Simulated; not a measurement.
# HfCo3B2: one candidate structure, part 3 of 3

Where does HfCo3B2 go from the start given, structure reported for this formula (P6/mmm, No. 191)?

DFT r2SCAN, scalar-relativistic, plane waves, PAW.

### 4 The relaxation

Input file input.yaml:

```yaml
crystal:
  lattice:
    - [4.7840031599, 0.0, 0.0]
    - [-2.3920015799, 4.1430682683, 0.0]
    - [0.0, 0.0, 3.0328263772]
  atoms:
    - { symbol: Hf, position: [0.0, 0.0, 0.0] }
    - { symbol: Co, position: [0.5, 0.0, 0.5] }
    - { symbol: Co, position: [0.5, 0.5, 0.5] }
    - { symbol: Co, position: [0.0, 0.5, 0.5] }
    - { symbol: B, position: [0.3333333333, 0.6666666667, 0.0] }
    - { symbol: B, position: [0.6666666667, 0.3333333333, 0.0] }
basis:
  ecutwfc: 500
kpoints:
  mp_grid: { grid: [12, 12, 12] }
hamiltonian:
  xc: r2scan
scf:
  occupations: { method: gaussian, width: 0.1 }
output:
  forces: true
  stress: true
  eigenvalues: true
  write_density: true
  write_potential: true
  elf: true
  volumetric_format: npy
relax:
  adjacent_minimum: "off"
  f_tol: 0.01
  max_steps: 80
  cell: { stress_tol: 0.05 }
```

Started as:

```sh
dft run input.yaml --threads 1 --pin off --max-ram 2560MiB --backend cpu --events-out ev --progress --plain --runs-dir out
```

The program printed:

```text
Warning: RAYON_NUM_THREADS=1 ignored (pool sized by the plan → 1); use --threads N
Engine: dft, aarch64-unknown-linux-gnu
Pseudopotentials: kind: paw
Pseudopotential: Hf, paw, valence charge 26, recommended cutoff 500 eV (meta_gga), Hf.paw
Pseudopotential: Co, paw, valence charge 17, recommended cutoff 500 eV (meta_gga), Co.paw
Pseudopotential: B, paw, valence charge 3, recommended cutoff 500 eV (meta_gga), B.paw
Functional definition: r2SCAN
  parameter k0 = 0.174
  parameter k1 = 0.065
  parameter a1 = 4.9479
  exchange = r2scan_x(k0 = k0, k1 = k1, a1 = a1)
  correlation = r2scan_c
Crystal: 6 atoms, lattice volume = 60.112 Å³
Basis set: ecut = 500 eV, 1553 PW (Γ), exchange–correlation on 144×144×96 points (64 copies of the dense FFT grid, shifted against one another)
Bands: 50, of which v1, the nominal top of the filled ones, is band 42 counted from 1 (41 counted from 0)
Symmetry: 24 space group operations
Space group: P6/mmm (ITA 191), of the structure as read, at distance tolerance 3.9e-5 Å
k-points: 133 of 1728
Non-local potential: Hf, projectors of the file, l = 0: 3, l = 1: 2, l = 2: 2, l = 3: 3
Non-local potential: Co, projectors of the file, l = 0: 3, l = 1: 2, l = 2: 3, l = 3: 1
Non-local potential: B, projectors of the file, l = 0: 2, l = 1: 2, l = 2: 1
PAW form: soft (Blöchl's): semilocal exchange-correlation on the pseudo side does not see the compensation charge
PAW frozen core: Hf, regenerated for the run's functional (the file was generated under x = pbe(κ = 0.804, μ = 0.2195149727645171), c = pbe(β = 0.06672455060314922))
PAW frozen core: Co, regenerated for the run's functional (the file was generated under x = pbe(κ = 0.804, μ = 0.2195149727645171), c = pbe(β = 0.06672455060314922))
PAW frozen core: B, regenerated for the run's functional (the file was generated under x = pbe(κ = 0.804, μ = 0.2195149727645171), c = pbe(β = 0.06672455060314922))
PAW one-centre angular grid: Hf, 974 points (default); XC on 160 Gauss nodes
PAW one-centre angular grid: Co, 590 points (default); XC on 160 Gauss nodes
PAW one-centre angular grid: B, 302 points (default); XC on 160 Gauss nodes
Initial density: superposition of atomic densities (neutral atoms: chi_scale 0, normalization atom), corrected by the library's trained network
Initial wavefunctions: pseudopotential atomic-orbital guess
Functional: x = r2scan, c = r2scan; τ floored in thin density (d = 2e-4 eV/Å³)
SCF iter   1: F=—  HF=-31443.633225 eV  |F-HF|=—  |Δ(HF+E_count)|=         —  Δρ=2.63e-2  dr2=3.33e-1  dr2_τ=3.10e-1  ethr=1.77e-3  ⟨swp⟩=5.7  Hψ=23151  notcnv=0  defer=34
preconditioner: auto → Kerker (q_TF=auto, 2.879 Å⁻¹)  [metal: Δε(μ)=0.010 eV  Ē_g=11.935 eV  σ=0.100 eV  W_gap=0.06  n_scr=26 (ndim 8)  ℏωp=36.2 eV  f_vac=0.000  D(μ)=1.81/eV (n_scr^D=8)]
SCF iter   2: F=—  HF=-31443.785594 eV  |F-HF|=—  |Δ(HF+E_count)|=   1.52e-1  Δρ=1.45e-2  dr2=6.14e-2  dr2_τ=3.63e-3  ethr=4.01e-4  ⟨swp⟩=2.1  Hψ=12029  notcnv=0  defer=368
SCF iter   3: F=—  HF=-31443.777861 eV  |F-HF|=—  |Δ(HF+E_count)|=   7.73e-3  Δρ=8.93e-3  dr2=4.83e-2  dr2_τ=3.49e-4  ethr=7.40e-5  ⟨swp⟩=2.0  Hψ=9562  notcnv=0  defer=368
SCF iter   4: F=—  HF=-31443.775195 eV  |F-HF|=—  |Δ(HF+E_count)|=   2.67e-3  Δρ=2.53e-3  dr2=3.84e-3  dr2_τ=4.36e-4  ethr=5.82e-5  ⟨swp⟩=1.8  Hψ=6728  notcnv=0  defer=368
SCF iter   5: F=—  HF=-31443.775362 eV  |F-HF|=—  |Δ(HF+E_count)|=   1.67e-4  Δρ=2.26e-3  dr2=1.66e-3  dr2_τ=8.55e-5  ethr=4.62e-6  ⟨swp⟩=2.0  Hψ=9696  notcnv=0  defer=368
SCF iter   6: F=—  HF=-31443.775741 eV  |F-HF|=—  |Δ(HF+E_count)|=   3.79e-4  Δρ=7.39e-4  dr2=4.10e-4  dr2_τ=2.26e-5  ethr=2.00e-6  ⟨swp⟩=2.0  Hψ=9584  notcnv=0  defer=368
SCF iter   7: F=—  HF=-31443.775773 eV  |F-HF|=—  |Δ(HF+E_count)|=   3.25e-5  Δρ=6.05e-4  dr2=2.13e-4  dr2_τ=2.47e-6  ethr=4.94e-7  ⟨swp⟩=2.5  Hψ=11165  notcnv=0  defer=368
SCF iter   8: F=—  HF=-31443.775763 eV  |F-HF|=—  |Δ(HF+E_count)|=   1.04e-5  Δρ=1.05e-4  dr2=7.10e-6  dr2_τ=2.64e-7  ethr=2.57e-7  ⟨swp⟩=1.8  Hψ=6644  notcnv=0  defer=368
SCF iter   9: F=—  HF=-31443.775776 eV  |F-HF|=—  |Δ(HF+E_count)|=   1.35e-5  Δρ=1.05e-5  dr2=6.11e-8  dr2_τ=7.20e-9  ethr=1.20e-10  ⟨swp⟩=13.0  Hψ=54591  notcnv=0
SCF iter  10: F=-31443.775776 eV  HF=-31443.775776 eV  |F-HF|=6.65e-9  |Δ(HF+E_count)|=   1.01e-9  Δρ=4.43e-6  dr2=1.08e-8  dr2_τ=3.44e-10  ethr=7.36e-11  ⟨swp⟩=6.3  Hψ=43579  notcnv=0
SCF 1 converged in 10 iterations: F = -31443.775776 eV  dr2 = 1.08e-8
relax step   1: F+E_penalty+E_count = -31443.77577613 eV  Δ(F+E_penalty+E_count) = +0.000e0 eV  max|allowed force component| = 9.252e-17 eV/Å  Δτ_max = 0.0000 Å  P = +0.106 GPa  Ω = 60.112 Å³  (10 SCF iters, dr2 threshold 1.00e-7 eV, accepted)
Crystal: 6 atoms, lattice volume = 60.128 Å³
Initial density: handed on by an earlier stage of this run
Initial wavefunctions: those handed on with the density
iter 1 solved again at ethr=1.00e-8 eV; its pass at ethr=3.10e-3 eV (dr2=8.32e-6 eV) is discarded
SCF iter   1: F=—  HF=-31443.775769 eV  |F-HF|=—  |Δ(HF+E_count)|=         —  Δρ=1.29e-4  dr2=7.86e-6  dr2_τ=8.15e-6  ethr=1.00e-8  ⟨swp⟩=2.0  Hψ=26311  notcnv=0
preconditioner: auto → Kerker (q_TF=auto, 2.879 Å⁻¹)  [metal: Δε(μ)=0.013 eV  Ē_g=11.830 eV  σ=0.100 eV  W_gap=0.08  n_scr=26 (ndim 8)  ℏωp=36.2 eV  f_vac=0.000  D(μ)=1.90/eV (n_scr^D=8)]
SCF iter   2: F=—  HF=-31443.775776 eV  |F-HF|=—  |Δ(HF+E_count)|=   6.58e-6  Δρ=1.61e-4  dr2=9.56e-6  dr2_τ=1.24e-7  ethr=9.47e-9  ⟨swp⟩=2.0  Hψ=11984  notcnv=0
SCF iter   3: F=—  HF=-31443.775775 eV  |F-HF|=—  |Δ(HF+E_count)|=   1.07e-6  Δρ=2.11e-5  dr2=1.49e-7  dr2_τ=7.61e-9  ethr=9.47e-9  ⟨swp⟩=2.0  Hψ=8263  notcnv=0
SCF iter   4: F=—  HF=-31443.775775 eV  |F-HF|=—  |Δ(HF+E_count)|=   4.26e-8  Δρ=1.71e-5  dr2=1.37e-7  dr2_τ=5.40e-9  ethr=5.63e-11  ⟨swp⟩=9.8  Hψ=51176  notcnv=0
SCF iter   5: F=—  HF=-31443.775775 eV  |F-HF|=—  |Δ(HF+E_count)|=   2.31e-9  Δρ=1.04e-5  dr2=4.71e-8  dr2_τ=4.66e-10  ethr=5.63e-11  ⟨swp⟩=6.4  Hψ=41956  notcnv=0
SCF iter   6: F=-31443.775775 eV  HF=-31443.775775 eV  |F-HF|=6.10e-9  |Δ(HF+E_count)|=   4.02e-9  Δρ=3.64e-6  dr2=7.25e-9  dr2_τ=1.22e-10  ethr=5.63e-11  ⟨swp⟩=7.4  Hψ=39807  notcnv=0
SCF 2 converged in 6 iterations: F = -31443.775775 eV  dr2 = 7.25e-9
relax step   2: F+E_penalty+E_count = -31443.77577496 eV  Δ(F+E_penalty+E_count) = +1.173e-6 eV  max|allowed force component| = 1.449e-16 eV/Å  Δτ_max = 0.0000 Å  P = +0.035 GPa  Ω = 60.128 Å³  energy of the carried Pulay correction = -8.448e-6 eV  (6 SCF iters, dr2 threshold 4.67e-8 eV, accepted)
Crystal: 6 atoms, lattice volume = 60.135 Å³
iter 1 solved again at ethr=2.49e-9 eV; its pass at ethr=3.10e-3 eV (dr2=2.07e-6 eV) is discarded
SCF iter   1: F=—  HF=-31443.775771 eV  |F-HF|=—  |Δ(HF+E_count)|=         —  Δρ=6.29e-5  dr2=1.92e-6  dr2_τ=2.38e-6  ethr=2.49e-9  ⟨swp⟩=2.0  Hψ=26554  notcnv=0
preconditioner: auto → Kerker (q_TF=auto, 2.879 Å⁻¹)  [metal: Δε(μ)=0.014 eV  Ē_g=11.830 eV  σ=0.100 eV  W_gap=0.08  n_scr=26 (ndim 8)  ℏωp=36.2 eV  f_vac=0.000  D(μ)=1.90/eV (n_scr^D=8)]
SCF iter   2: F=—  HF=-31443.775772 eV  |F-HF|=—  |Δ(HF+E_count)|=   1.83e-6  Δρ=7.93e-5  dr2=2.32e-6  dr2_τ=3.16e-8  ethr=2.32e-9  ⟨swp⟩=2.0  Hψ=12067  notcnv=0
SCF iter   3: F=—  HF=-31443.775772 eV  |F-HF|=—  |Δ(HF+E_count)|=   2.57e-7  Δρ=1.18e-5  dr2=5.20e-8  dr2_τ=2.47e-9  ethr=2.32e-9  ⟨swp⟩=2.0  Hψ=8257  notcnv=0
SCF iter   4: F=—  HF=-31443.775772 eV  |F-HF|=—  |Δ(HF+E_count)|=   1.13e-8  Δρ=8.83e-6  dr2=3.85e-8  dr2_τ=1.71e-9  ethr=6.26e-11  ⟨swp⟩=2.0  Hψ=12198  notcnv=0
SCF iter   5: F=—  HF=-31443.775772 eV  |F-HF|=—  |Δ(HF+E_count)|=   1.88e-9  Δρ=4.07e-6  dr2=7.92e-9  dr2_τ=9.14e-11  ethr=4.63e-11  ⟨swp⟩=1.6  Hψ=6732  notcnv=0
SCF iter   6: F=-31443.775772 eV  HF=-31443.775772 eV  |F-HF|=7.68e-10  |Δ(HF+E_count)|=  7.93e-10  Δρ=1.08e-6  dr2=8.65e-10  dr2_τ=2.79e-11  ethr=8.89e-12  ⟨swp⟩=7.0  Hψ=38806  notcnv=0
SCF 3 converged in 6 iterations: F = -31443.775772 eV  dr2 = 8.65e-10
relax step   3: F+E_penalty+E_count = -31443.77577208 eV  Δ(F+E_penalty+E_count) = +2.876e-6 eV  max|allowed force component| = 7.093e-17 eV/Å  Δτ_max = 0.0000 Å  P = -0.000 GPa  Ω = 60.135 Å³  energy of the carried Pulay correction = -1.250e-5 eV  (6 SCF iters, dr2 threshold 7.38e-9 eV, accepted)
Initial wavefunctions: pseudopotential atomic-orbital guess (no wavefunctions were taken with the density)
iter 1 solved again at ethr=8.09e-8 eV; its pass at ethr=3.10e-3 eV (dr2=6.72e-5 eV) is discarded
SCF iter   1: F=—  HF=-31443.775787 eV  |F-HF|=—  |Δ(HF+E_count)|=         —  Δρ=1.36e-6  dr2=8.40e-10  dr2_τ=4.18e-10  ethr=8.09e-8  ⟨swp⟩=4.0  Hψ=43399  notcnv=0
eigensolver tolerance schedule: the retry pair's looser diagonalisation over-reported the residual by 79977.44 of it (diagonalisation noise at an unbounded share of the residual, at the tolerance the schedule requests for it); recorded, not acted on — ethr = c·dr2/N_el stays at c = 1.0e-1
SCF iter   2: F=—  HF=-31443.775784 eV  |F-HF|=—  |Δ(HF+E_count)|=   3.27e-6  Δρ=1.43e-6  dr2=7.74e-10  dr2_τ=2.05e-10  ethr=1.01e-12  ⟨swp⟩=4.0  Hψ=20681  notcnv=0
SCF iter   3: F=—  HF=-31443.775784 eV  |F-HF|=—  |Δ(HF+E_count)|=  7.64e-11  Δρ=6.72e-7  dr2=1.83e-10  dr2_τ=1.62e-11  ethr=1.00e-12  ⟨swp⟩=2.0  Hψ=10022  notcnv=0
SCF iter   4: F=—  HF=-31443.775784 eV  |F-HF|=—  |Δ(HF+E_count)|=  2.91e-11  Δρ=5.82e-7  dr2=1.35e-10  dr2_τ=8.04e-12  ethr=1.00e-12  ⟨swp⟩=2.0  Hψ=8166  notcnv=0
SCF iter   5: F=-31443.775784 eV  HF=-31443.775784 eV  |F-HF|=1.46e-11  |Δ(HF+E_count)|=  2.18e-11  Δρ=1.42e-7  dr2=1.05e-11  dr2_τ=1.29e-12  ethr=1.00e-12  ⟨swp⟩=5.4  Hψ=36110  notcnv=0
SCF 4 converged in 5 iterations: F = -31443.775784 eV  dr2 = 1.05e-11
relax step   4: F+E_penalty+E_count = -31443.77578368 eV  Δ(F+E_penalty+E_count) = -1.160e-5 eV  max|allowed force component| = 3.701e-17 eV/Å  Δτ_max = 0.0000 Å  P = +0.000 GPa  Ω = 60.135 Å³  stress off target by 4.54e-3 GPa  SCF on the basis re-selected at this cell (its energy is not comparable with the rows above)  (5 SCF iters)
basis re-selected at this cell: Δ(F+E_penalty+E_count) = -1.160e-5 eV, ΔP = +0.000 GPa vs the last step (what re-selecting the basis moved, of the pressure what is left beyond the Pulay correction that the steps carried, after the strain that the cell walked since its last selection, with what the two solves' SCF thresholds leave and, on support functions, any second-order correction that the steps lacked; it is no measure of the basis error at this ecutwfc). This SCF's stress stands 4.54e-3 GPa from its target on what of the cell is left free (relax.cell.stress_tol is 5.00e-2 GPa) and its largest allowed force component is 3.70e-17 eV/Å (relax.f_tol is 1.00e-2 eV/Å): within both
SCF converged after 5 iterations
Free energy (F): -31443.775784 eV
Harris-Foulkes:  -31443.775784 eV  (|F-HF|=1.46e-11)
Internal energy: -31443.766265 eV  (E = F + TS)
E sigma→0 (E₀):  -31443.771024 eV
Entropy (-TS):   -0.009519 eV (-1.586 meV/atom)
Fermi energy:    20.100122 eV
--- Per-component energies (eV) ---
  E_band       = -630.169597
  E_kinetic    = 1897.153754
  E_local      = -13741.086667  (includes V_loc(G=0)·N_el)
  E_nonlocal   = 136.252960
  E_hartree    = 6097.375796
  E_xc         = -825.471551
  E_vxc        = -1076.017421  (∫ρ·V_xc dr)
  E_paw        = -11681.228577  (= ΣΔE_a)
  E_vpaw       = -104.741438  (= ΣTr[D̂ρ^β])
  E_aug_tail   = 0.000105  (compensation charges beyond the density's cutoff)
  E_vtau       = 63.517426  (kinetic-family band-sum trace: ∫τ·v_τ [+ j·A + Jᵃ·Aᵃ] dr)
  E_ewald      = -13326.161104
  E_core_change = -0.600981  (= ΣΔE_core)
  E_smearing   = -0.009519  (= −TS)
  E_closure    = -0.000000  (closes the sum)
  Σ components = -31443.775784   (vs F -31443.775784, Δ=0.00e0)
--- Forces (eV/Å), atoms counted from 1 ---
  atom   1  Hf     0.00000000    -0.00000000     0.00000000
  atom   2  Co    -0.00000000     0.00000000     0.00000000
  atom   3  Co     0.00000000     0.00000000     0.00000000
  atom   4  Co     0.00000000     0.00000000     0.00000000
  atom   5  B     -0.00000000     0.00000000     0.00000000
  atom   6  B      0.00000000    -0.00000000     0.00000000
  max |Σ_I F_I| component: 1.85e-17 eV/Å
--- Stress (GPa, compression-positive) ---
       -0.002210       0.000000       0.000000
        0.000000      -0.002210       0.000000
        0.000000       0.000000       0.004542
  P = ⅓ Tr σ = 0.0000 GPa (0.000 kbar)
--- Band table (eV; the first three rows and the last of 133) ---
  k-point 0: bands = ["-78.4612", "-78.4147", "-78.4147", "-43.7501", "-40.6398", "-40.3598", "-40.3598", "-40.2901", "-40.2433", "-40.2433", "-40.1264", "-40.1264", "-40.0373", "-11.7621", "-11.7621", "-11.4688", "7.6543", "7.8093", "7.8093", "7.8446", "7.8504", "7.8586", "7.8637", "7.8637", "13.5170", "13.5170", "13.7936", "14.7279", "14.9677", "15.7770", "17.1401", "17.1401", "17.5838", "17.5838", "18.8094", "18.8094", "19.0562", "19.0562", "19.3185", "19.3185", "19.4222", "20.7594", "20.7800", "20.9060", "21.7891", "21.7891", "25.0524", "25.0524", "27.0927", "27.0927"]
  k-point 1: bands = ["-78.4611", "-78.4146", "-78.4146", "-43.7477", "-40.6397", "-40.3596", "-40.3596", "-40.2917", "-40.2448", "-40.2448", "-40.1263", "-40.1263", "-40.0372", "-11.7574", "-11.7574", "-11.5144", "7.7712", "7.8122", "7.8122", "7.8446", "7.8470", "7.8585", "7.8622", "7.8622", "13.5735", "13.6352", "13.6352", "14.8522", "15.2360", "15.6716", "17.1610", "17.1610", "17.3576", "17.3576", "18.8476", "18.8476", "19.0710", "19.0710", "19.3981", "19.4009", "19.4009", "20.3939", "20.7806", "21.2723", "21.7128", "21.7128", "24.7537", "24.7537", "27.0550", "27.0550"]
  k-point 2: bands = ["-78.4608", "-78.4144", "-78.4144", "-43.7410", "-40.6393", "-40.3591", "-40.3591", "-40.2961", "-40.2490", "-40.2490", "-40.1259", "-40.1259", "-40.0369", "-11.7444", "-11.7444", "-11.6375", "7.8204", "7.8204", "7.8311", "7.8445", "7.8582", "7.8582", "7.8583", "8.1230", "13.1817", "13.9823", "13.9823", "15.0799", "15.4332", "15.7663", "16.9144", "16.9144", "17.2148", "17.2148", "18.8230", "18.8230", "19.1124", "19.1124", "19.3329", "19.5027", "19.5027", "19.8828", "20.7821", "21.4746", "21.4746", "21.9202", "24.4265", "24.4265", "26.9485", "26.9485"]
  k-point 132: bands = ["-78.4367", "-78.4367", "-78.4135", "-43.7130", "-40.4817", "-40.4817", "-40.3132", "-40.2909", "-40.2909", "-40.2660", "-40.1694", "-40.0969", "-40.0969", "-12.1107", "-11.6927", "-11.6927", "7.7913", "7.8458", "7.8458", "7.8525", "7.8525", "7.8555", "7.8560", "11.8505", "11.8505", "13.8362", "13.8362", "14.2534", "16.2721", "16.2721", "16.4208", "16.4208", "17.4408", "17.5673", "18.2977", "18.8656", "18.8656", "18.8937", "18.8937", "19.2262", "19.2262", "19.5865", "19.9417", "20.7872", "23.2923", "23.2923", "23.4234", "23.4234", "26.2270", "26.5132"]
--- Relaxed structure (3 steps of the walk, 3 accepted, 1 SCFs on fresh bases) ---
  F+E_penalty+E_count = -31443.77578368 eV   max|allowed force component| = 3.701e-17 eV/Å   (the final SCF, on the basis selected at the relaxed cell)
  cell:  # Å, volume = 60.1352 Å³
    - [4.784420120155789, -2.8870089957518618e-11, 0.0]
    - [-2.3922100600528924, 4.143429366446744, 0.0]
    - [0.0, 0.0, 3.033466247345802]
  atoms:
    - { symbol: Hf, position: [-5.312342482968098e-36, 5.9746297225969524e-36, 0.0] }
    - { symbol: Co, position: [0.5, 0.0, 0.5] }
    - { symbol: Co, position: [0.5, 0.5, 0.5] }
    - { symbol: Co, position: [0.0, 0.5, 0.5] }
    - { symbol: B, position: [0.33333333333333337, 0.6666666666666669, 0.0] }
    - { symbol: B, position: [0.6666666666666666, 0.33333333333333337, 0.0] }
```

It took 4.5 min on 1 thread of Arm Neoverse V2, shared host; peak memory 0.78 GiB.

The steps of the relaxation:

| step | energy from step 1 (eV/cell) | largest force component (eV/Å) | pressure (GPa) | volume (Å³) |
| --- | --- | --- | --- | --- |
| 1 | 0.0000 | 0.0000 | 0.11 | 60.11 |
| 2 | 0.0000 | 0.0000 | 0.03 | 60.13 |
| 3 | 0.0000 | 0.0000 | 0.00 | 60.14 |
| 4 | 0.0000 | 0.0000 | 0.00 | 60.14 |

Step 1 is the start. Step 4 repeats the geometry before it on a plane-wave basis chosen anew for that cell, so its energy need not be comparable with the rows above.

|  | before | after | change |
| --- | --- | --- | --- |
| a (Å) | 4.784 | 4.784 | 0.0 % |
| b (Å) | 4.784 | 4.784 | 0.0 % |
| c (Å) | 3.033 | 3.033 | 0.0 % |
| volume (Å³/atom) | 10.02 | 10.02 | 0.0 % |
| shortest distance (Å) | 2.051 | 2.051 | 0.0 % |
| space group (0.01 Å) | P6/mmm | P6/mmm | same |

The run keeps the 24 symmetry operations of the start, so it could not have lowered the symmetry.

Density in a lattice plane of the grid's cell (edges 4.78 and 4.78 Å, at 0.000 of the third edge), which holds Hf and B.

Values in e/Å³, 12 rows by 12 columns:
```
17.91  4.58  0.46  0.21  0.27  0.35  0.35  0.27  0.21  0.46  4.58 17.91
 2.37  0.46  0.22  0.31  0.47  0.56  0.47  0.31  0.22  0.46  2.37  4.58
 0.26  0.21  0.31  0.53  0.60  0.60  0.53  0.31  0.21  0.26  0.46  0.46
 0.21  0.27  0.47  0.60  0.22  0.60  0.47  0.27  0.21  0.21  0.22  0.21
 0.26  0.35  0.56  0.60  0.60  0.56  0.34  0.26  0.27  0.31  0.31  0.27
 0.28  0.35  0.47  0.53  0.47  0.34  0.28  0.34  0.47  0.53  0.47  0.35
 0.26  0.27  0.31  0.31  0.27  0.26  0.34  0.56  0.60  0.60  0.56  0.35
 0.21  0.21  0.22  0.21  0.21  0.27  0.47  0.60  0.22  0.60  0.47  0.27
 0.26  0.46  0.46  0.26  0.21  0.31  0.53  0.60  0.60  0.53  0.31  0.21
 2.37  4.58  2.37  0.46  0.22  0.31  0.47  0.56  0.47  0.31  0.22  0.46
17.91 17.91  4.58  0.46  0.21  0.27  0.35  0.35  0.27  0.21  0.46  4.58
35.50 17.91  2.37  0.26  0.21  0.26  0.28  0.26  0.21  0.26  2.37 17.91
```
Columns run along the first of these edges and rows up along the second, over one cell in 12 and 12 even steps from the bottom left corner. Atoms in the plane (fractional): Hf at (1.00, 0.00), B at (0.33, 0.67), B at (0.67, 0.33).

ELF in the same plane.

Ten even steps from ' ' (0.01) to '@' (0.85):
```
@@@@@@##--....::==============--::....==%%@@@@@@
@@@@##--....::==++********++++==::  ..++%%@@@@@@
##++::....--++****########**++==..  ..==##%%@@%%
--......--++******++++**####**==..  ..::==++++==
  ..::==**##**==::....==**##**==::..  ..........
..::==++##**--      ..==##**++--::..............
--==++**##++..      --**##**==------::::::::::::
--==++**##==..  ..--**##**========++++++++++====
====++####++----++**##**======++************++==
====++**##******##**++======++**##******##**++==
====++************++======**##**++----++####++==
--====++++++++++========**##**--..  ..==##**++==
--::::::::::::------==**##**--      ..++##**++==
................::--++**##==..      --**##++==::
  ..........  ..::==**##**==....::==**##**==::..
--==++++==::..  ..==**####**++++******++--......
##%%@@%%##==..  ..==++**########****++--....::++
@@@@@@@@%%++..  ::==++++********++==::....--##@@
@@@@@@@@%%==....::--==============::....--##@@@@
%%@@@@@@**::  ..::--==========--::..  ::**@@@@@@
```
Columns run along the first of these edges and rows up along the second, over one cell in 24 and 20 even steps from the bottom left corner. Atoms in the plane (fractional): Hf at (1.00, 0.00), B at (0.33, 0.67), B at (0.67, 0.33).

Both are smooth fields of the valence electrons: close to the nuclei they are not physical.

The highest ELF values outside the cores: 0.69 beside B, off the lines to its neighbours, 0.8 Å from B; 0.50 between the atoms, 1.6 Å from Co.

### 5 Results

What follows sums up all 3 parts. Changes of volume or cell count from the first structure of part 1.

Formation energies count from the elements, computed with the same settings in runs not shown here.

```
                          quantity                                                                       value
                              cell  a = 4.784 Å, b = 4.784 Å, c = 3.033 Å, α = 90.00°, β = 90.00°, γ = 120.00°
                       space group                                                            P6/mmm (No. 191)
                            volume                                                               10.02 Å³/atom
                   gap on the mesh                                                                none (metal)
formation energy from the elements                                                              -0.504 eV/atom
```

**Reading.** The space group stayed P6/mmm, and from the first guess the volume went from 10.27 to 10.02 Å³/atom. With -0.50 eV/atom it lies under the elements, which doesn't yet make it stable against other compounds of them. Spin-orbit coupling is left out for Hf. A spin-polarised run here lost its starting moments, which speaks against magnetism, though one start doesn't rule it out.
